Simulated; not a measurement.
# MnPt3: how settings move the results, part 4 of 4

The task, for MnPt3: sweep the length of the Broyden history.

DFT PBE, scalar-relativistic, plane waves, PAW. Earlier steps stand in the parts before.

### Step 6. Length of the Broyden history set to 16

input.yaml

```yaml
crystal:
  lattice:
    - [3.897, 0.0, 0.0]
    - [0.0, 3.897, 0.0]
    - [0.0, 0.0, 3.897]
  atoms:
    - { symbol: Mn, position: [0.0, 0.0, 0.0], spin: 4.13 }
    - { symbol: Pt, position: [0.0, 0.5, 0.5], spin: 0.17 }
    - { symbol: Pt, position: [0.5, 0.0, 0.5], spin: 0.17 }
    - { symbol: Pt, position: [0.5, 0.5, 0.0], spin: 0.17 }
basis:
  ecutwfc: 420
kpoints:
  mp_grid: { grid: [12, 12, 12] }
hamiltonian:
  xc: pbe
scf:
  occupations: { method: gaussian, width: 0.1 }
  mixing: { ndim: 16, algorithm: broyden }
  max_iter: 120
  lower_state_search: "off"
  initial_density: { chi_scale: 0, normalization: atom }
output:
  forces: true
  stress: true
  eigenvalues: true
  populations: true
magnetization:
  spin_polarized: true
```

On the command line:

```sh
dft run input.yaml --threads 1 --pin off --max-ram 2560MiB --backend cpu --events-out ev --progress --plain --runs-dir out
```

The log of the run:

```text
Warning: RAYON_NUM_THREADS=1 ignored (pool sized by the plan → 1); use --threads N
Engine: dft, aarch64-unknown-linux-gnu
Pseudopotentials: kind: paw
Pseudopotential: Mn, paw, valence charge 15, recommended cutoff 420 eV (normal), Mn.paw
Pseudopotential: Pt, paw, valence charge 18, recommended cutoff 420 eV (normal), Pt.paw
Functional definition: PBE
  parameter kappa = 0.804
  parameter beta = 0.06672455060314922
  exchange = pbe_x(kappa = kappa, mu = beta*pi^2/3)
  correlation = pbe_c(beta = beta)
Crystal: 4 atoms, lattice volume = 59.182 Å³
Basis set: ecut = 420 eV, 1189 PW (Γ), exchange–correlation on 54×54×54 points (8 copies of the dense FFT grid, shifted against one another)
Bands: 45, of which v1, the nominal top of the filled ones, is band 35 counted from 1 (34 counted from 0)
Symmetry: 48 space group operations
Space group: Pm-3m (ITA 221), of the structure as read, at distance tolerance 3.9e-5 Å
Magnetic group: BNS 221.92 (UNI 1594), of the structure as read, at distance tolerance 3.9e-5 Å
k-points: 84 of 1728
Non-local potential: Mn, projectors of the file, l = 0: 3, l = 1: 2, l = 2: 3, l = 3: 1
Non-local potential: Pt, projectors of the file, l = 0: 3, l = 1: 2, l = 2: 2, l = 3: 1
PAW form: soft (Blöchl's): semilocal exchange-correlation on the pseudo side does not see the compensation charge
PAW one-centre angular grid: Mn, 590 points (default); XC on 64 Gauss nodes
PAW one-centre angular grid: Pt, 590 points (default); XC on 64 Gauss nodes
Initial density: superposition of atomic densities (neutral atoms: chi_scale 0, normalization atom)
Starting moments: Σ|m| = 4.64 μB on 4 of 4 sites
Initial wavefunctions: pseudopotential atomic-orbital guess
Functional: x = pbe(κ = 0.804, μ = 0.2195149727645171), c = pbe(β = 0.06672455060314922)
SCF iter   1: F=—  HF=-41472.295038 eV  |F-HF|=—  |Δ(HF+E_count)|=         —  Δρ=1.61e-1 (↑7.01e-2 ↓1.61e-1)  dr2=4.18e1  dr2_m=1.81e0  M=3.458 μB ∫|m|=3.502 μB  β_m=0.30  ethr=3.10e-3  ⟨swp⟩=5.4  Hψ=24245  notcnv=0  defer=113
preconditioner: auto → Kerker (q_TF=auto, 2.799 Å⁻¹)  [metal: Δε(μ)=0.008 eV  Ē_g=9.016 eV  σ=0.100 eV  W_gap=0.04  n_scr=26 (ndim 16)  ℏωp=29.4 eV  f_vac=0.000  D(μ)=4.14/eV (n_scr^D=32)]
spin=Collinear: Kerker preconditioning applied to the charge; magnetization (m = ρ↑ − ρ↓) channel mixes plain (no charge-response kernel on spin).
SCF iter   2: F=—  HF=-41470.290128 eV  |F-HF|=—  |Δ(HF+E_count)|=    2.00e0  Δρ=9.89e-2 (↑9.89e-2 ↓4.57e-2)  dr2=1.03e1  dr2_m=5.22e-1  M=3.469 μB ∫|m|=3.576 μB  β_m=0.30  ethr=3.10e-3  ⟨swp⟩=3.1  Hψ=14773  notcnv=0  defer=555  κ⁻¹=1.0e0(r=1)
SCF iter   3: F=—  HF=-41469.415388 eV  |F-HF|=—  |Δ(HF+E_count)|=   8.75e-1  Δρ=2.85e-2 (↑2.31e-2 ↓2.85e-2)  dr2=1.29e0  dr2_m=8.46e-2  M=4.154 μB ∫|m|=4.256 μB  β_m=0.30  ethr=3.10e-3  ⟨swp⟩=2.5  Hψ=13300  notcnv=0  defer=612  κ⁻¹=4.6e-3(r=2)
SCF iter   4: F=—  HF=-41469.172363 eV  |F-HF|=—  |Δ(HF+E_count)|=   2.43e-1  Δρ=1.87e-2 (↑1.87e-2 ↓1.48e-2)  dr2=5.96e-2  dr2_m=1.28e-1  M=4.190 μB ∫|m|=4.328 μB  β_m=0.30  ethr=1.87e-3  ⟨swp⟩=2.1  Hψ=11794  notcnv=0  defer=612  κ⁻¹=1.1e-4(r=3)
SCF iter   5: F=—  HF=-41469.209422 eV  |F-HF|=—  |Δ(HF+E_count)|=   3.71e-2  Δρ=1.40e-2 (↑9.83e-3 ↓1.40e-2)  dr2=2.69e-2  dr2_m=6.87e-2  M=4.181 μB ∫|m|=4.340 μB  β_m=0.30  ethr=8.63e-5  ⟨swp⟩=2.0  Hψ=10572  notcnv=0  defer=631  κ⁻¹=3.2e-5(r=4)
SCF iter   6: F=—  HF=-41469.231711 eV  |F-HF|=—  |Δ(HF+E_count)|=   2.23e-2  Δρ=1.05e-2 (↑7.21e-3 ↓1.05e-2)  dr2=1.04e-2  dr2_m=4.20e-2  M=4.187 μB ∫|m|=4.362 μB  β_m=0.30  ethr=3.90e-5  ⟨swp⟩=2.5  Hψ=12093  notcnv=0  defer=631  κ⁻¹=9.5e-7(r=5)
SCF iter   7: F=—  HF=-41469.241781 eV  |F-HF|=—  |Δ(HF+E_count)|=   1.01e-2  Δρ=7.26e-3 (↑7.12e-3 ↓7.26e-3)  dr2=4.08e-4  dr2_m=2.79e-2  M=4.199 μB ∫|m|=4.389 μB  β_m=0.30  ethr=1.51e-5  ⟨swp⟩=2.0  Hψ=9851  notcnv=0  defer=631  κ⁻¹=1.3e-7(r=6)
SCF iter   8: F=—  HF=-41469.248711 eV  |F-HF|=—  |Δ(HF+E_count)|=   6.93e-3  Δρ=5.94e-3 (↑4.94e-3 ↓5.94e-3)  dr2=7.64e-4  dr2_m=1.60e-2  M=4.203 μB ∫|m|=4.402 μB  β_m=1.20  ethr=5.91e-7  ⟨swp⟩=2.0  Hψ=12748  notcnv=0  defer=631
Mixer restart at iter 8: flushing history
spin-set hold released at iteration 8 (site moments contracting): the magnetisation degrees of freedom join the quasi-Newton model from the next iteration; the mixer history was flushed
SCF iter   9: F=—  HF=-41469.248535 eV  |F-HF|=—  |Δ(HF+E_count)|=   1.75e-4  Δρ=3.37e-4 (↑3.30e-4 ↓3.37e-4)  dr2=3.15e-4  dr2_m=1.34e-5  M=4.210 μB ∫|m|=4.440 μB  β_m=1.20  ethr=5.91e-7  ⟨swp⟩=2.3  Hψ=12874  notcnv=0  defer=631  κ⁻¹=1.0e0(r=1)
SCF iter  10: F=—  HF=-41469.253054 eV  |F-HF|=—  |Δ(HF+E_count)|=   4.52e-3  Δρ=5.10e-4 (↑5.10e-4 ↓2.52e-4)  dr2=9.11e-5  dr2_m=4.40e-5  M=4.213 μB ∫|m|=4.446 μB  β_m=1.20  ethr=4.57e-7  ⟨swp⟩=2.0  Hψ=9978  notcnv=0  defer=631  κ⁻¹=1.8e-2(r=2)
SCF iter  11: F=—  HF=-41469.254898 eV  |F-HF|=—  |Δ(HF+E_count)|=   1.84e-3  Δρ=3.40e-4 (↑3.40e-4 ↓1.95e-4)  dr2=6.72e-5  dr2_m=1.11e-5  M=4.214 μB ∫|m|=4.449 μB  β_m=1.20  ethr=1.32e-7  ⟨swp⟩=2.0  Hψ=11948  notcnv=0  defer=631  κ⁻¹=2.8e-4(r=3)
SCF iter  12: F=—  HF=-41469.257536 eV  |F-HF|=—  |Δ(HF+E_count)|=   2.64e-3  Δρ=1.06e-4 (↑8.62e-5 ↓1.06e-4)  dr2=2.83e-5  dr2_m=8.65e-7  M=4.218 μB ∫|m|=4.456 μB  β_m=1.20  ethr=9.73e-8  ⟨swp⟩=2.0  Hψ=12173  notcnv=0  defer=631  κ⁻¹=1.0e-4(r=4)
SCF iter  13: F=—  HF=-41469.257189 eV  |F-HF|=—  |Δ(HF+E_count)|=   3.48e-4  Δρ=1.06e-4 (↑1.06e-4 ↓7.89e-5)  dr2=9.97e-6  dr2_m=3.02e-6  M=4.219 μB ∫|m|=4.459 μB  β_m=1.20  ethr=4.09e-8  ⟨swp⟩=2.0  Hψ=12195  notcnv=0  defer=631  κ⁻¹=8.5e-5(r=5)
SCF iter  14: F=—  HF=-41469.257443 eV  |F-HF|=—  |Δ(HF+E_count)|=   2.55e-4  Δρ=4.90e-5 (↑4.90e-5 ↓2.91e-5)  dr2=1.16e-6  dr2_m=4.80e-7  M=4.218 μB ∫|m|=4.457 μB  β_m=1.20  ethr=1.45e-8  ⟨swp⟩=2.0  Hψ=11968  notcnv=0  defer=631  κ⁻¹=9.1e-6(r=6)
SCF iter  15: F=—  HF=-41469.257532 eV  |F-HF|=—  |Δ(HF+E_count)|=   8.92e-5  Δρ=2.99e-5 (↑2.99e-5 ↓1.54e-5)  dr2=4.07e-7  dr2_m=1.68e-7  M=4.218 μB ∫|m|=4.456 μB  β_m=1.20  ethr=1.68e-9  ⟨swp⟩=2.0  Hψ=12175  notcnv=0  defer=631  κ⁻¹=3.0e-6(r=7)
SCF iter  16: F=—  HF=-41469.257548 eV  |F-HF|=—  |Δ(HF+E_count)|=   1.59e-5  Δρ=6.40e-6 (↑6.40e-6 ↓5.67e-6)  dr2=6.18e-8  dr2_m=2.25e-9  M=4.217 μB ∫|m|=4.456 μB  β_m=1.20  ethr=1.45e-10  ⟨swp⟩=8.3  Hψ=36048  notcnv=0  κ⁻¹=2.1e-6(r=8)
SCF iter  17: F=—  HF=-41469.257548 eV  |F-HF|=—  |Δ(HF+E_count)|=   3.65e-7  Δρ=5.45e-6 (↑5.45e-6 ↓2.06e-6)  dr2=1.68e-8  dr2_m=3.67e-9  M=4.217 μB ∫|m|=4.456 μB  β_m=1.20  ethr=8.95e-11  ⟨swp⟩=4.1  Hψ=22854  notcnv=0  κ⁻¹=2.3e-7(r=9)
SCF iter  18: F=—  HF=-41469.257548 eV  |F-HF|=—  |Δ(HF+E_count)|=   4.58e-8  Δρ=3.66e-6 (↑3.66e-6 ↓1.50e-6)  dr2=6.85e-9  dr2_m=1.66e-9  M=4.217 μB ∫|m|=4.456 μB  β_m=1.20  ethr=2.44e-11  ⟨swp⟩=2.5  Hψ=14602  notcnv=0  κ⁻¹=1.8e-8(r=10)
SCF iter  19: F=-41469.257548 eV  HF=-41469.257548 eV  |F-HF|=1.32e-8  |Δ(HF+E_count)|=   3.54e-7  Δρ=8.95e-7 (↑8.95e-7 ↓5.61e-7)  dr2=3.32e-10  dr2_m=1.67e-10  M=4.217 μB ∫|m|=4.456 μB  ethr=9.93e-12  ⟨swp⟩=3.6  Hψ=21288  notcnv=0
SCF 1 converged in 19 iterations: F = -41469.257548 eV  dr2 = 3.32e-10
this state was not tested for a lower state beside it, because the mixer in use, unlike msr1, does not test its closes by its own steps (another_mixer; see scf.mixing.algorithm and scf.lower_state_search)
SCF converged after 19 iterations
Magnetization: 4.2173 μB (36.6087 up, 32.3913 down)
Absolute magnetization: 4.4581 μB (∫|ρ↑−ρ↓|, with the PAW one-centre terms)
Spin contamination: 0.2172 ħ² per cell (⟨S²⟩ above its minimum at these occupations)
Per-site moments (μB) at R_I (Å): [(3.756206066508868, 1.1366829895921402), (0.15196372906877578, 1.1366829895921402), (0.1519637290687756, 1.1366829895921402), (0.15196372906877567, 1.1366829895921402)]
Free energy (F): -41469.257548 eV
Harris-Foulkes:  -41469.257548 eV  (|F-HF|=1.32e-8)
Internal energy: -41469.242190 eV  (E = F + TS)
E sigma→0 (E₀):  -41469.249869 eV
Entropy (-TS):   -0.015359 eV (-3.840 meV/atom)
Fermi energy:    21.515542 eV
--- Per-component energies (eV) ---
  E_band       = -625.367658
  E_kinetic    = 2216.275800
  E_local      = -6247.934319  (includes V_loc(G=0)·N_el)
  E_nonlocal   = 845.110825
  E_hartree    = 2392.726534
  E_xc         = -899.738026
  E_vxc        = -1054.967621  (∫ρ·V_xc dr)
  E_paw        = -29665.351738  (= ΣΔE_a)
  E_vpaw       = -1169.305760  (= ΣTr[D̂ρ^β])
  E_aug_tail   = 0.000549  (compensation charges beyond the density's cutoff)
  E_ewald      = -10110.331814
  E_smearing   = -0.015359  (= −TS)
  E_closure    = -0.000000  (closes the sum)
  Σ components = -41469.257548   (vs F -41469.257548, Δ=0.00e0)
--- Forces (eV/Å), atoms counted from 1 ---
  atom   1  Mn    -0.00000000    -0.00000000    -0.00000000
  atom   2  Pt     0.00000000     0.00000000     0.00000000
  atom   3  Pt     0.00000000    -0.00000000     0.00000000
  atom   4  Pt     0.00000000    -0.00000000    -0.00000000
  max |Σ_I F_I| component: 1.76e-28 eV/Å
--- Stress (GPa, compression-positive) ---
        5.262457       0.000000       0.000000
        0.000000       5.262457       0.000000
        0.000000       0.000000       5.262457
  P = ⅓ Tr σ = 5.2625 GPa (52.625 kbar)
--- Band table (eV; the first three rows and the last of 168) ---
  k-point 0 ↑: bands = ["-76.9924", "-76.9559", "-76.9559", "-59.4851", "-31.3972", "-31.3972", "-31.3972", "-31.1567", "-31.1567", "-31.1567", "-31.0557", "-31.0557", "-31.0557", "-28.2225", "-28.2225", "-28.2225", "11.7391", "14.5173", "15.1332", "15.1332", "15.3372", "15.3372", "15.3372", "18.1633", "18.1633", "18.1633", "19.9055", "19.9055", "21.1204", "21.1204", "21.3266", "21.3266", "21.3266", "21.6143", "22.0845", "22.0845", "22.0845", "23.2885", "23.2885", "23.2885", "29.9351", "29.9351", "31.6789", "32.5551", "32.5551"]
  k-point 1 ↑: bands = ["-76.9919", "-76.9565", "-76.9559", "-59.4851", "-31.3939", "-31.3939", "-31.3917", "-31.1576", "-31.1576", "-31.1569", "-31.0616", "-31.0580", "-31.0580", "-28.2230", "-28.2227", "-28.2227", "11.8298", "14.5762", "15.1611", "15.2053", "15.3705", "15.3906", "15.3906", "18.1109", "18.2001", "18.2001", "19.8524", "19.9246", "21.0342", "21.0497", "21.0497", "21.0868", "21.3256", "21.5342", "21.7301", "21.7301", "22.0847", "22.8442", "23.8734", "23.8734", "29.8812", "30.1212", "31.7960", "32.6108", "32.6108"]
  k-point 2 ↑: bands = ["-76.9902", "-76.9581", "-76.9559", "-59.4851", "-31.3846", "-31.3846", "-31.3753", "-31.1605", "-31.1605", "-31.1575", "-31.0790", "-31.0644", "-31.0644", "-28.2244", "-28.2232", "-28.2232", "12.0976", "14.7440", "15.2364", "15.4150", "15.4679", "15.5501", "15.5501", "17.9617", "18.3082", "18.3082", "19.6973", "19.9805", "20.3292", "20.3292", "20.7911", "20.9654", "21.3226", "21.3226", "21.3230", "21.3245", "21.8184", "22.0853", "24.8857", "24.8857", "29.7317", "30.0357", "32.5259", "32.5259", "32.7764"]
  k-point 83 ↓: bands = ["-76.8632", "-76.8632", "-76.8632", "-55.3851", "-31.4136", "-31.2027", "-31.2027", "-31.2027", "-30.9792", "-30.9792", "-30.9085", "-30.9085", "-30.9085", "-24.2073", "-24.2073", "-24.2073", "14.8561", "14.8561", "14.8561", "15.0222", "17.7392", "17.7392", "17.7392", "18.7383", "18.7383", "18.7383", "19.5033", "19.5033", "21.1234", "21.1807", "21.1807", "21.1807", "21.7735", "21.7735", "21.7735", "23.4779", "23.4779", "23.4779", "23.8849", "23.8849", "27.4915", "27.4915", "27.4915", "29.8991", "36.3044"]
--- Löwdin populations: 4 sites ---
  site symbol       q [e]    m [muB]
     0     Mn     14.4647     3.8553
     1     Pt     17.9588     0.1430
     2     Pt     17.9588     0.1430
     3     Pt     17.9588     0.1430
  spilling = 0.009548 (of n_electrons = 69.000000)
```

Run time: 53 s. Hardware: 1 thread of Arm Neoverse V1, shared host; peak memory 0.55 GiB.

This run gives -10367.3125 eV/atom at zero smearing, pressure 5.26 GPa and no gap on the mesh. Site moments in spheres: Mn +3.76, Pt +0.15 (×3) μB; cell moment 4.22 μB. The log warns that the state wasn't tested for a lower one.

### Step 7. What the length of the Broyden history changes

All start from plain superposed atomic densities. The mixer is switched to Broyden's for this series.

```csv
length of the Broyden history,converged,SCF cycles,energy above the lowest (meV/atom),CPU time
2,yes,19,0.00,52 s
3,yes,20,0.00,56 s
8,yes,19,0.00,52 s
16,yes,19,0.00,53 s
```

Times: CPU seconds on a shared machine, a rough guide.

Residual dr2 (eV) at cycles 1, 3, 5 and 9:

| length of the Broyden history | 1 | 3 | 5 | 9 |
| --- | --- | --- | --- | --- |
| 2 | 4.2e+01 | 1.3e+00 | 2.1e-02 | 3.6e-04 |
| 3 | 4.2e+01 | 1.3e+00 | 2.7e-02 | 5.6e-04 |
| 8 | 4.2e+01 | 1.3e+00 | 2.7e-02 | 3.2e-04 |
| 16 | 4.2e+01 | 1.3e+00 | 2.7e-02 | 3.2e-04 |

### Step 8. What came out

What follows sums up all 4 parts.

| quantity | value |
| --- | --- |
| fewest cycles, length of the Broyden history | 19 with 2, 8 and 16 |

In words: For the length of the Broyden history, the fewest cycles, 19, come with 2, 8 and 16; the most, 20, with 3. A difference of one cycle can be an accident of the threshold. All converged runs end on the same energy: here the setting changes the path, not the answer. The runs treat Pt without spin-orbit coupling.
